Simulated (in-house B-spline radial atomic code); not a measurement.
# No²⁸⁺: excited configurations

How much energy does it take to promote electrons of No²⁸⁺ to other shells? Each configuration is solved by itself and compared with the reference.

The numbers are computed with in-house B-spline radial atomic code version 1 (Dirac-Hartree-Fock, average of configuration, Fermi nucleus, basis-set limit), except any that are marked as measured or tabulated.

## Step 1: The atom as given

- element: nobelium (Z = 102)
- charge: +28
- electrons: 74
- configuration: [Xe] 4f14 5d6
- Hamiltonian: Dirac-Coulomb
- nucleus: Fermi, rms radius 5.899 fm

The outer shells:

[Xe] 4f14 5d6
```
[Xe] core
4f [↑↓][↑↓][↑↓][↑↓][↑↓][↑↓][↑↓]
5d [↑↓][↑ ][↑ ][↑ ][↑ ]
```

The boxes draw the filling by Hund's rule, which heavy ions in jj coupling don't follow; these runs average over all states of the configuration.

Settings of the run:

```ini
Z = 102
electrons = 74.0
configuration = [Xe] 4f14 5d6
hamiltonian = dirac
method = hf
spin_polarised = False
nucleus = fermi
rms_radius = 5.8989240695087215
mass_number = 259
atomic_mass = 259.100998364
speed_of_light = 137.035999084
```

The reference is known from an earlier run: -36428.264234 hartree in all. Up to eight levels, counted from the top:

```csv
orbital,occupation,energy (eV),<r> (bohr)
4d5/2,6,-1858.19,0.3067
4f5/2,6,-1431.41,0.2872
4f7/2,8,-1409.86,0.2921
5s1/2,2,-1226.10,0.5289
5p1/2,2,-1131.63,0.5385
5p3/2,4,-1002.92,0.5996
5d3/2,2.4,-862.83,0.6246
5d5/2,3.6,-841.35,0.6420
```

## Step 2: Configuration [Xe] 4f13 5d6 5f1

Changes to the settings of step 1:

```diff
@@ -2,3 +2,3 @@
 electrons = 74.0
-configuration = [Xe] 4f14 5d6
+configuration = [Xe] 4f13 5d6 5f1
 hamiltonian = dirac
```

The program writes no log. Results of the run, from its result record (rounded, main fields):

```text
{
  "status": "converged",
  "scf [iteration, energy, orbital gradient]": [
    [1, -36239.9278488, 5.93],
    [2, -36376.2658262, 2.21],
    [3, -36398.8130328, 0.708],
    [4, -36401.1281498, 0.218],
    [5, -36401.3366031, 0.0836],
    [6, -36401.374634, 0.00304],
    [7, -36401.3746508, 0.000164],
    [8, -36401.3746508, 9.86e-06],
    [9, -36401.3746508, 2.51e-07]
  ],
  "energy [hartree]": {"total": -36401.3746509, "kinetic": 47607.6274402, "nuclear": -94568.8965823, "coulomb": 11087.2755729, "exact_exchange": -527.381081643},
  "breit [hartree]": {"gaunt": 61.51032, "retardation": -6.380777, "frequency_dependence": -1.660739},
  "qed [hartree]": {"self_energy": 54.01051, "uehling": -16.02563, "wichmann_kroll": 0.9473856},
  "recoil [hartree]": 0.04143329,
  "total_with_corrections [hartree]": -36308.9321419,
  "orbitals [hartree, bohr; first row names the columns]": [
    ["name", "occ", "eps", "<r>"],
    ["1s1/2", 2.0, -5556.8299, 0.01162],
    ["2s1/2", 2.0, -1113.0536, 0.047828],
    ["2p1/2", 2.0, -1077.5712, 0.038106],
    ["2p3/2", 4.0, -839.02104, 0.049762],
    ["3s1/2", 2.0, -315.50588, 0.12515],
    ["3p1/2", 2.0, -299.22057, 0.11685],
    ["3p3/2", 4.0, -242.21032, 0.13751],
    ["3d3/2", 4.0, -217.21424, 0.11801],
    ["3d5/2", 6.0, -206.5111, 0.1239],
    ["4s1/2", 2.0, -107.69208, 0.26828],
    ["4p1/2", 2.0, -100.04718, 0.26491],
    ["4p3/2", 4.0, -83.999359, 0.30192],
    ["4d3/2", 4.0, -72.031399, 0.29479],
    ["4d5/2", 6.0, -69.17678, 0.3053],
    ["5s1/2", 2.0, -45.509032, 0.5258],
    ["5p1/2", 2.0, -42.026026, 0.53501],
    ["5p3/2", 4.0, -37.215484, 0.59556],
    ["4f5/2", 5.5714, -53.630453, 0.28507],
    ["4f7/2", 7.4286, -52.828052, 0.28994],
    ["5d3/2", 2.4, -32.056014, 0.6195],
    ["5d5/2", 3.6, -31.249563, 0.63672],
    ["5f5/2", 0.42857, -25.114094, 0.67984],
    ["5f7/2", 0.57143, -24.925798, 0.68718]
  ],
  "sum_r [bohr^k]": {"-1": 927.4987, "1": 20.6376, "2": 9.417089},
  "energy_minus_base [hartree]": 26.889583,
  "energy_minus_base_with_corrections [hartree]": 26.886314
}
```

Run time: 0.99 s. Hardware: 1 thread, shared host.

energy_minus_base is the energy less that of the reference run.

## Step 3: Configuration [Xe] 4f14 5d5 5g1

Changes to the settings of step 2:

```diff
@@ -2,3 +2,3 @@
 electrons = 74.0
-configuration = [Xe] 4f13 5d6 5f1
+configuration = [Xe] 4f14 5d5 5g1
 hamiltonian = dirac
```

Results of the run:

```text
{
  "status": "converged",
  "scf [iteration, energy, orbital gradient]": [
    [1, -36251.2909141, 5.79],
    [2, -36389.6606731, 2.27],
    [3, -36413.3117974, 0.721],
    [4, -36415.6171456, 0.225],
    [5, -36415.8167557, 0.0815],
    [6, -36415.8543728, 0.00319],
    [7, -36415.8543944, 0.000337],
    [8, -36415.8543948, 8.49e-06],
    [9, -36415.8543948, 1.13e-07]
  ],
  "energy [hartree]": {"total": -36415.8543947, "kinetic": 47618.2369012, "nuclear": -94648.2448324, "coulomb": 11144.5266468, "exact_exchange": -530.373110301},
  "breit [hartree]": {"gaunt": 61.49044, "retardation": -6.375647, "frequency_dependence": -1.659726},
  "qed [hartree]": {"self_energy": 54.00347, "uehling": -16.02447, "wichmann_kroll": 0.9473167},
  "recoil [hartree]": 0.04141568,
  "total_with_corrections [hartree]": -36323.4315939,
  "orbitals [hartree, bohr; first row names the columns]": [
    ["name", "occ", "eps", "<r>"],
    ["1s1/2", 2.0, -5556.0339, 0.01162],
    ["2s1/2", 2.0, -1112.1753, 0.047826],
    ["2p1/2", 2.0, -1076.7152, 0.038104],
    ["2p3/2", 4.0, -838.13477, 0.049758],
    ["3s1/2", 2.0, -314.49072, 0.12515],
    ["3p1/2", 2.0, -298.21703, 0.11685],
    ["3p3/2", 4.0, -241.20058, 0.13752],
    ["3d3/2", 4.0, -216.22084, 0.11802],
    ["3d5/2", 6.0, -205.51234, 0.12392],
    ["4s1/2", 2.0, -106.86971, 0.26878],
    ["4p1/2", 2.0, -99.228443, 0.26548],
    ["4p3/2", 4.0, -83.272554, 0.30276],
    ["4d3/2", 4.0, -71.308725, 0.29585],
    ["4d5/2", 6.0, -68.476768, 0.30647],
    ["5s1/2", 2.0, -45.146134, 0.52817],
    ["5p1/2", 2.0, -41.6564, 0.53765],
    ["5p3/2", 4.0, -36.908417, 0.59874],
    ["4f5/2", 6.0, -52.813648, 0.28688],
    ["4f7/2", 8.0, -52.019687, 0.29185],
    ["5d3/2", 2.0, -31.808522, 0.62354],
    ["5d5/2", 3.0, -31.017517, 0.64082],
    ["5g7/2", 0.44444, -18.815986, 0.75746],
    ["5g9/2", 0.55556, -18.801687, 0.75954]
  ],
  "sum_r [bohr^k]": {"-1": 928.2766, "1": 20.4564, "2": 9.270003},
  "energy_minus_base [hartree]": 12.4098391,
  "energy_minus_base_with_corrections [hartree]": 12.3868621
}
```

Wall time 1.1 s (1 thread, shared host).

## Step 4: Run with [Kr] 4d9 4f14 5s2 5p6 5d6 8d1

Changes to the settings of step 3:

```diff
@@ -2,3 +2,3 @@
 electrons = 74.0
-configuration = [Xe] 4f14 5d5 5g1
+configuration = [Kr] 4d9 4f14 5s2 5p6 5d6 8d1
 hamiltonian = dirac
```

Results of the run:

```text
{
  "status": "converged",
  "scf [iteration, energy, orbital gradient]": [
    [1, -36198.1212967, 5.68],
    [2, -36344.3215639, 2.43],
    [3, -36365.6892129, 0.752],
    [4, -36367.9424126, 0.235],
    [5, -36368.1610271, 0.0897],
    [6, -36368.1968657, 0.00327],
    [7, -36368.1968818, 0.000298],
    [8, -36368.196882, 1.33e-05],
    [9, -36368.196882, 3.28e-07]
  ],
  "energy [hartree]": {"total": -36368.196882, "kinetic": 47572.2509841, "nuclear": -94432.1243376, "coulomb": 11017.1557119, "exact_exchange": -525.479240431},
  "breit [hartree]": {"gaunt": 61.43317, "retardation": -6.368173, "frequency_dependence": -1.66046},
  "qed [hartree]": {"self_energy": 54.01144, "uehling": -16.02687, "wichmann_kroll": 0.9474583},
  "recoil [hartree]": 0.04143098,
  "total_with_corrections [hartree]": -36275.818882,
  "orbitals [hartree, bohr; first row names the columns]": [
    ["name", "occ", "eps", "<r>"],
    ["1s1/2", 2.0, -5558.1869, 0.01162],
    ["2s1/2", 2.0, -1114.3194, 0.047824],
    ["2p1/2", 2.0, -1078.8668, 0.038102],
    ["2p3/2", 4.0, -840.27166, 0.049754],
    ["3s1/2", 2.0, -316.48327, 0.12512],
    ["3p1/2", 2.0, -300.22178, 0.11682],
    ["3p3/2", 4.0, -243.17436, 0.13747],
    ["3d3/2", 4.0, -218.21606, 0.11809],
    ["3d5/2", 6.0, -207.49861, 0.124],
    ["4s1/2", 2.0, -108.5435, 0.26824],
    ["4p1/2", 2.0, -100.87468, 0.26486],
    ["4p3/2", 4.0, -84.828546, 0.30188],
    ["4d3/2", 3.6, -72.983067, 0.2943],
    ["4d5/2", 5.4, -70.130388, 0.30473],
    ["4f5/2", 6.0, -54.461279, 0.28502],
    ["4f7/2", 8.0, -53.659471, 0.28988],
    ["5s1/2", 2.0, -46.325396, 0.52449],
    ["5p1/2", 2.0, -42.831032, 0.53343],
    ["5p3/2", 4.0, -37.978739, 0.59322],
    ["5d3/2", 2.4, -32.784105, 0.61654],
    ["5d5/2", 3.6, -31.966395, 0.63351],
    ["8d3/2", 0.4, -9.1651146, 2.2906],
    ["8d5/2", 0.6, -9.0536123, 2.3197]
  ],
  "sum_r [bohr^k]": {"-1": 926.1578, "1": 22.20915, "2": 14.77131},
  "energy_minus_base [hartree]": 60.0673518,
  "energy_minus_base_with_corrections [hartree]": 59.9995739
}
```

It took 1.2 s on 1 thread, shared host.

Radial density 4πr²n(r) and radial functions P(r) = rR(r):

```csv
r (bohr),4πr²n,4d5/2,5d5/2,8d5/2
0.00150,64.17,0.0002,0.0001,0.0000
0.00236,99.14,0.0006,0.0003,0.0001
0.00371,138.3,0.0022,0.0012,0.0005
0.00583,166.0,0.0077,0.0043,0.0016
0.00917,164.5,0.0258,0.0143,0.0053
0.0144,146.4,0.0806,0.0446,0.0167
0.0227,166.2,0.2303,0.1270,0.0474
0.0356,202.3,0.5570,0.3053,0.1136
0.0560,168.8,1.0506,0.5655,0.2082
0.0881,191.3,1.2358,0.6223,0.2201
0.138,161.4,0.2296,-0.0095,-0.0290
0.218,141.6,-1.6095,-0.8840,-0.3145
0.342,95.98,-1.8727,-0.1795,0.0770
0.538,43.84,-0.6462,1.3974,0.3513
0.846,10.99,-0.0545,1.0275,-0.5019
1.33,0.3702,-0.0006,0.1358,0.4743
2.09,0.2201,0.0000,0.0017,-0.4436
3.29,0.2116,0.0000,-0.0001,-0.4703
5.16,4.412e-05,0.0000,0.0000,-0.0070
8.12,3.492e-12,0.0000,0.0000,0.0000
```

Clear maxima of the radial density (full grid of the record): 0.0073, 0.036, 0.11, 0.22, 2.6 bohr.

## Step 5: [Xe] 4f13 5d6 8p1

Changes to the settings of step 4:

```diff
@@ -2,3 +2,3 @@
 electrons = 74.0
-configuration = [Kr] 4d9 4f14 5s2 5p6 5d6 8d1
+configuration = [Xe] 4f13 5d6 8p1
 hamiltonian = dirac
```

Results of the run:

```text
{
  "status": "converged",
  "scf [iteration, energy, orbital gradient]": [
    [1, -36221.0814382, 5.96],
    [2, -36363.2337977, 2.21],
    [3, -36384.0872642, 0.727],
    [4, -36386.2711575, 0.234],
    [5, -36386.4799034, 0.0815],
    [6, -36386.5148395, 0.00296],
    [7, -36386.5148546, 0.000265],
    [8, -36386.5148548, 1.04e-05],
    [9, -36386.5148548, 2.67e-07]
  ],
  "energy [hartree]": {"total": -36386.5148548, "kinetic": 47594.7061389, "nuclear": -94474.7647377, "coulomb": 11020.1053657, "exact_exchange": -526.561621687},
  "breit [hartree]": {"gaunt": 61.51801, "retardation": -6.381499, "frequency_dependence": -1.661588},
  "qed [hartree]": {"self_energy": 54.01471, "uehling": -16.02638, "wichmann_kroll": 0.9474339},
  "recoil [hartree]": 0.04143454,
  "total_with_corrections [hartree]": -36294.0627392,
  "orbitals [hartree, bohr; first row names the columns]": [
    ["name", "occ", "eps", "<r>"],
    ["1s1/2", 2.0, -5557.767, 0.01162],
    ["2s1/2", 2.0, -1114.0274, 0.047829],
    ["2p1/2", 2.0, -1078.5372, 0.038107],
    ["2p3/2", 4.0, -839.99719, 0.049762],
    ["3s1/2", 2.0, -316.50042, 0.12515],
    ["3p1/2", 2.0, -300.21455, 0.11684],
    ["3p3/2", 4.0, -243.19976, 0.1375],
    ["3d3/2", 4.0, -218.20413, 0.118],
    ["3d5/2", 6.0, -207.50087, 0.12389],
    ["4s1/2", 2.0, -108.62742, 0.26818],
    ["4p1/2", 2.0, -100.98333, 0.26479],
    ["4p3/2", 4.0, -84.918052, 0.30174],
    ["4d3/2", 4.0, -72.951063, 0.29456],
    ["4d5/2", 6.0, -70.091887, 0.30504],
    ["5s1/2", 2.0, -46.306176, 0.52433],
    ["5p1/2", 2.0, -42.810921, 0.53326],
    ["5p3/2", 4.0, -37.956805, 0.59308],
    ["4f5/2", 5.5714, -54.551575, 0.28474],
    ["4f7/2", 7.4286, -53.747013, 0.28959],
    ["5d3/2", 2.4, -32.764369, 0.61607],
    ["5d5/2", 3.6, -31.946615, 0.63301],
    ["8p1/2", 0.33333, -10.501275, 2.0547],
    ["8p3/2", 0.66667, -9.9318679, 2.1735]
  ],
  "sum_r [bohr^k]": {"-1": 926.5758, "1": 22.04132, "2": 13.89559},
  "energy_minus_base [hartree]": 41.7493791,
  "energy_minus_base_with_corrections [hartree]": 41.7557167
}
```

Run time: 1.1 s. Hardware: 1 thread, shared host.

## Step 6: [Kr] 4d9 4f14 5s2 5p6 5d6 7p1

Changes to the settings of step 5:

```diff
@@ -2,3 +2,3 @@
 electrons = 74.0
-configuration = [Xe] 4f13 5d6 8p1
+configuration = [Kr] 4d9 4f14 5s2 5p6 5d6 7p1
 hamiltonian = dirac
```

Results of the run:

```text
{
  "status": "converged",
  "scf [iteration, energy, orbital gradient]": [
    [1, -36203.5550257, 5.63],
    [2, -36348.7654317, 2.43],
    [3, -36370.8146265, 0.745],
    [4, -36373.0986014, 0.232],
    [5, -36373.3135579, 0.0889],
    [6, -36373.3502698, 0.00333],
    [7, -36373.3502869, 0.000276],
    [8, -36373.3502871, 1.09e-05],
    [9, -36373.3502871, 2.84e-07]
  ],
  "energy [hartree]": {"total": -36373.3502871, "kinetic": 47578.720902, "nuclear": -94461.2000101, "coulomb": 11034.7022053, "exact_exchange": -525.573384189},
  "breit [hartree]": {"gaunt": 61.44359, "retardation": -6.369694, "frequency_dependence": -1.661135},
  "qed [hartree]": {"self_energy": 54.01348, "uehling": -16.02715, "wichmann_kroll": 0.9474805},
  "recoil [hartree]": 0.04143529,
  "total_with_corrections [hartree]": -36280.962273,
  "orbitals [hartree, bohr; first row names the columns]": [
    ["name", "occ", "eps", "<r>"],
    ["1s1/2", 2.0, -5557.9106, 0.01162],
    ["2s1/2", 2.0, -1114.0633, 0.047824],
    ["2p1/2", 2.0, -1078.608, 0.038102],
    ["2p3/2", 4.0, -840.0168, 0.049754],
    ["3s1/2", 2.0, -316.23722, 0.12513],
    ["3p1/2", 2.0, -299.97588, 0.11682],
    ["3p3/2", 4.0, -242.92951, 0.13747],
    ["3d3/2", 4.0, -217.9687, 0.11809],
    ["3d5/2", 6.0, -207.25162, 0.124],
    ["4s1/2", 2.0, -108.30588, 0.26825],
    ["4p1/2", 2.0, -100.63729, 0.26486],
    ["4p3/2", 4.0, -84.593194, 0.3019],
    ["4d3/2", 3.6, -72.744765, 0.29433],
    ["4d5/2", 5.4, -69.892633, 0.30476],
    ["4f5/2", 6.0, -54.222708, 0.28507],
    ["4f7/2", 8.0, -53.421095, 0.28992],
    ["5s1/2", 2.0, -46.10445, 0.52459],
    ["5p1/2", 2.0, -42.610855, 0.53354],
    ["5p3/2", 4.0, -37.762887, 0.59341],
    ["5d3/2", 2.4, -32.566922, 0.61695],
    ["5d5/2", 3.6, -31.750306, 0.63395],
    ["7p1/2", 0.33333, -14.892396, 1.4478],
    ["7p3/2", 0.66667, -13.932295, 1.5485]
  ],
  "sum_r [bohr^k]": {"-1": 926.4429, "1": 21.42084, "2": 11.38455},
  "energy_minus_base [hartree]": 54.9139468,
  "energy_minus_base_with_corrections [hartree]": 54.8561829
}
```

It took 1.1 s on 1 thread, shared host.

## Step 7: The excitation energies

| net move | configuration | energy above the reference (eV) | with Breit, QED, recoil (eV) | largest <r> (bohr) |
| --- | --- | --- | --- | --- |
| 5d → 5g | [Xe] 4f14 5d5 5g1 | 337.69 | 337.06 | 0.760 |
| 4f → 5f | [Xe] 4f13 5d6 5f1 | 731.70 | 731.61 | 0.687 |
| 4f → 8p | [Xe] 4f13 5d6 8p1 | 1136.06 | 1136.23 | 2.17 |
| 4d → 7p | [Kr] 4d9 4f14 5s2 5p6 5d6 7p1 | 1494.28 | 1492.71 | 1.55 |
| 4d → 8d | [Kr] 4d9 4f14 5s2 5p6 5d6 8d1 | 1634.52 | 1632.67 | 2.32 |

Quantum defects of the promoted electron, δ = n − ζ/√(−2ε) with ζ = 29 and ε its orbital energy in hartree:

| promotion | δ |
| --- | --- |
| 4f → 8p | 1.554 |
| 4d → 7p | 1.568 |
| 4d → 8d | 1.202 |

**Reading.** The energies run from 337.69 eV (5d → 5g) to 1634.52 eV (4d → 8d). 3 of them lie more than 2 % above the ionisation threshold that Koopmans' theorem gives (841.35 eV), where such states can decay by emitting an electron. Two partly filled shells share a symmetry and can mix in the average, which may lower the energy, for: 4f → 5f; 4d → 7p; 4d → 8d. These are averages over configurations, without correlation, not spectroscopic levels.
